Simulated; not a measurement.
Debugging an equation of state with a fit of Al3Ag, space group Pm-3m (the Python package of the program (0.2.0)).

Script `eos.py`:
```python
from dataclasses import dataclass

import dft as az
import numpy as np


@dataclass(frozen=True)
class Settings:
    xc: str = "pbesol"
    kmesh: tuple[int, ...] = (6, 6, 6)


settings = Settings()

vectors0 = np.array([
    [4.081513, 0.0, 0.0],
    [0.0, 4.081513, 0.0],
    [0.0, 0.0, 4.081513],
])
sites = [
    ("Al", [0.0, 0.5, 0.5]),
    ("Al", [0.5, 0.0, 0.5]),
    ("Al", [0.5, 0.5, 0.0]),
    ("Ag", [0.0, 0.0, 0.0]),
]


def build(cell):
    crystal = az.Crystal(lattice=az.Lattice.of(cell))
    for symbol, position in sites:
        crystal = crystal.atom(symbol, position)
    return crystal

volumes, energies, pressures = [], [], []
for scale in np.linspace(0.92, 1.08, 7):
    cell = vectors0 * scale ** (1 / 3)
    setup = (
        build(cell).calculation()
        .basis(38 * az.Ry)
        .functional(settings.xc)
        .occupations(az.OccupationsMethod.GAUSSIAN, width=150 * az.meV)
        .kpoints(*settings.kmesh)
        .stress()
    )
    report = setup.run(threads=1).report
    volume.append(abs(np.linalg.det(cell)) / len(sites))
    energies.append(report["free_energy_ev"] / len(sites))
    pressures.append(np.trace(report["stress_gpa"]) / 3)
    print(f"V = {volumes[-1]:8.4f} A^3/atom  F = {energies[-1]:.5f} eV/atom  P = {pressures[-1]:8.3f} GPa")

x = np.array(volumes) ** (-2 / 3)
poly = np.polynomial.Polynomial.fit(x, energies, 3).convert()
roots = poly.deriv().roots()
x0 = min((r.real for r in roots if abs(r.imag) < 1e-9 and poly.deriv(2)(r.real) > 0), key=lambda r: abs(r - x.mean()))
v0 = x0 ** -1.5
b0 = 4 / 9 * poly.deriv(2)(x0) * v0 ** (-7 / 3) * 160.21766
b1 = 4 + 2 / 3 * x0 * poly.deriv(3)(x0) / poly.deriv(2)(x0)
print(f"V0 = {v0:.4f} A^3/atom, B0 = {b0:.1f} GPa, dB/dP = {b1:.2f}")
```

```console
$ python eos.py
Traceback (most recent call last):
  File "eos.py", line 46, in <module>
    volume.append(abs(np.linalg.det(cell)) / len(sites))
    ^^^^^^
NameError: name 'volume' is not defined. Did you mean: 'volumes'?
$ echo $?
1
```

Why does it end like this?

The fault: a variable's name is misspelt. Mended:

```diff
--- before
+++ after
@@ -45,3 +45,3 @@
     report = setup.run(threads=1).report
-    volume.append(abs(np.linalg.det(cell)) / len(sites))
+    volumes.append(abs(np.linalg.det(cell)) / len(sites))
     energies.append(report["free_energy_ev"] / len(sites))
```

After the fix:

```console
$ python eos.py
V =  15.6384 A^3/atom  F = -2273.93027 eV/atom  P =    4.823 GPa
V =  16.0917 A^3/atom  F = -2273.93944 eV/atom  P =    1.736 GPa
V =  16.5449 A^3/atom  F = -2273.94051 eV/atom  P =   -0.905 GPa
V =  16.9982 A^3/atom  F = -2273.93471 eV/atom  P =   -3.149 GPa
V =  17.4515 A^3/atom  F = -2273.92306 eV/atom  P =   -5.024 GPa
V =  17.9048 A^3/atom  F = -2273.90662 eV/atom  P =   -6.539 GPa
V =  18.3581 A^3/atom  F = -2273.88635 eV/atom  P =   -7.744 GPa
V0 = 16.3772 A^3/atom, B0 = 93.5 GPa, dB/dP = 5.47
```

Total energies depend on the potentials; only differences at equal settings carry meaning. For a metal this k-point mesh is coarse: on a finer one energies can move by several to tens of meV an atom and pressures by half a GPa or more, differences at one mesh by less. Pressure is positive in compression. The structure comes from a database of computed cells and needn't be a stable or known phase. Hardware and time: 3.7 s on 1 thread of AMD EPYC 9R45 96-Core Processor (Zen 5), on a shared host, peak memory 0.43 GiB.

(Lines on the test bed's own set-up are left out of the output.)
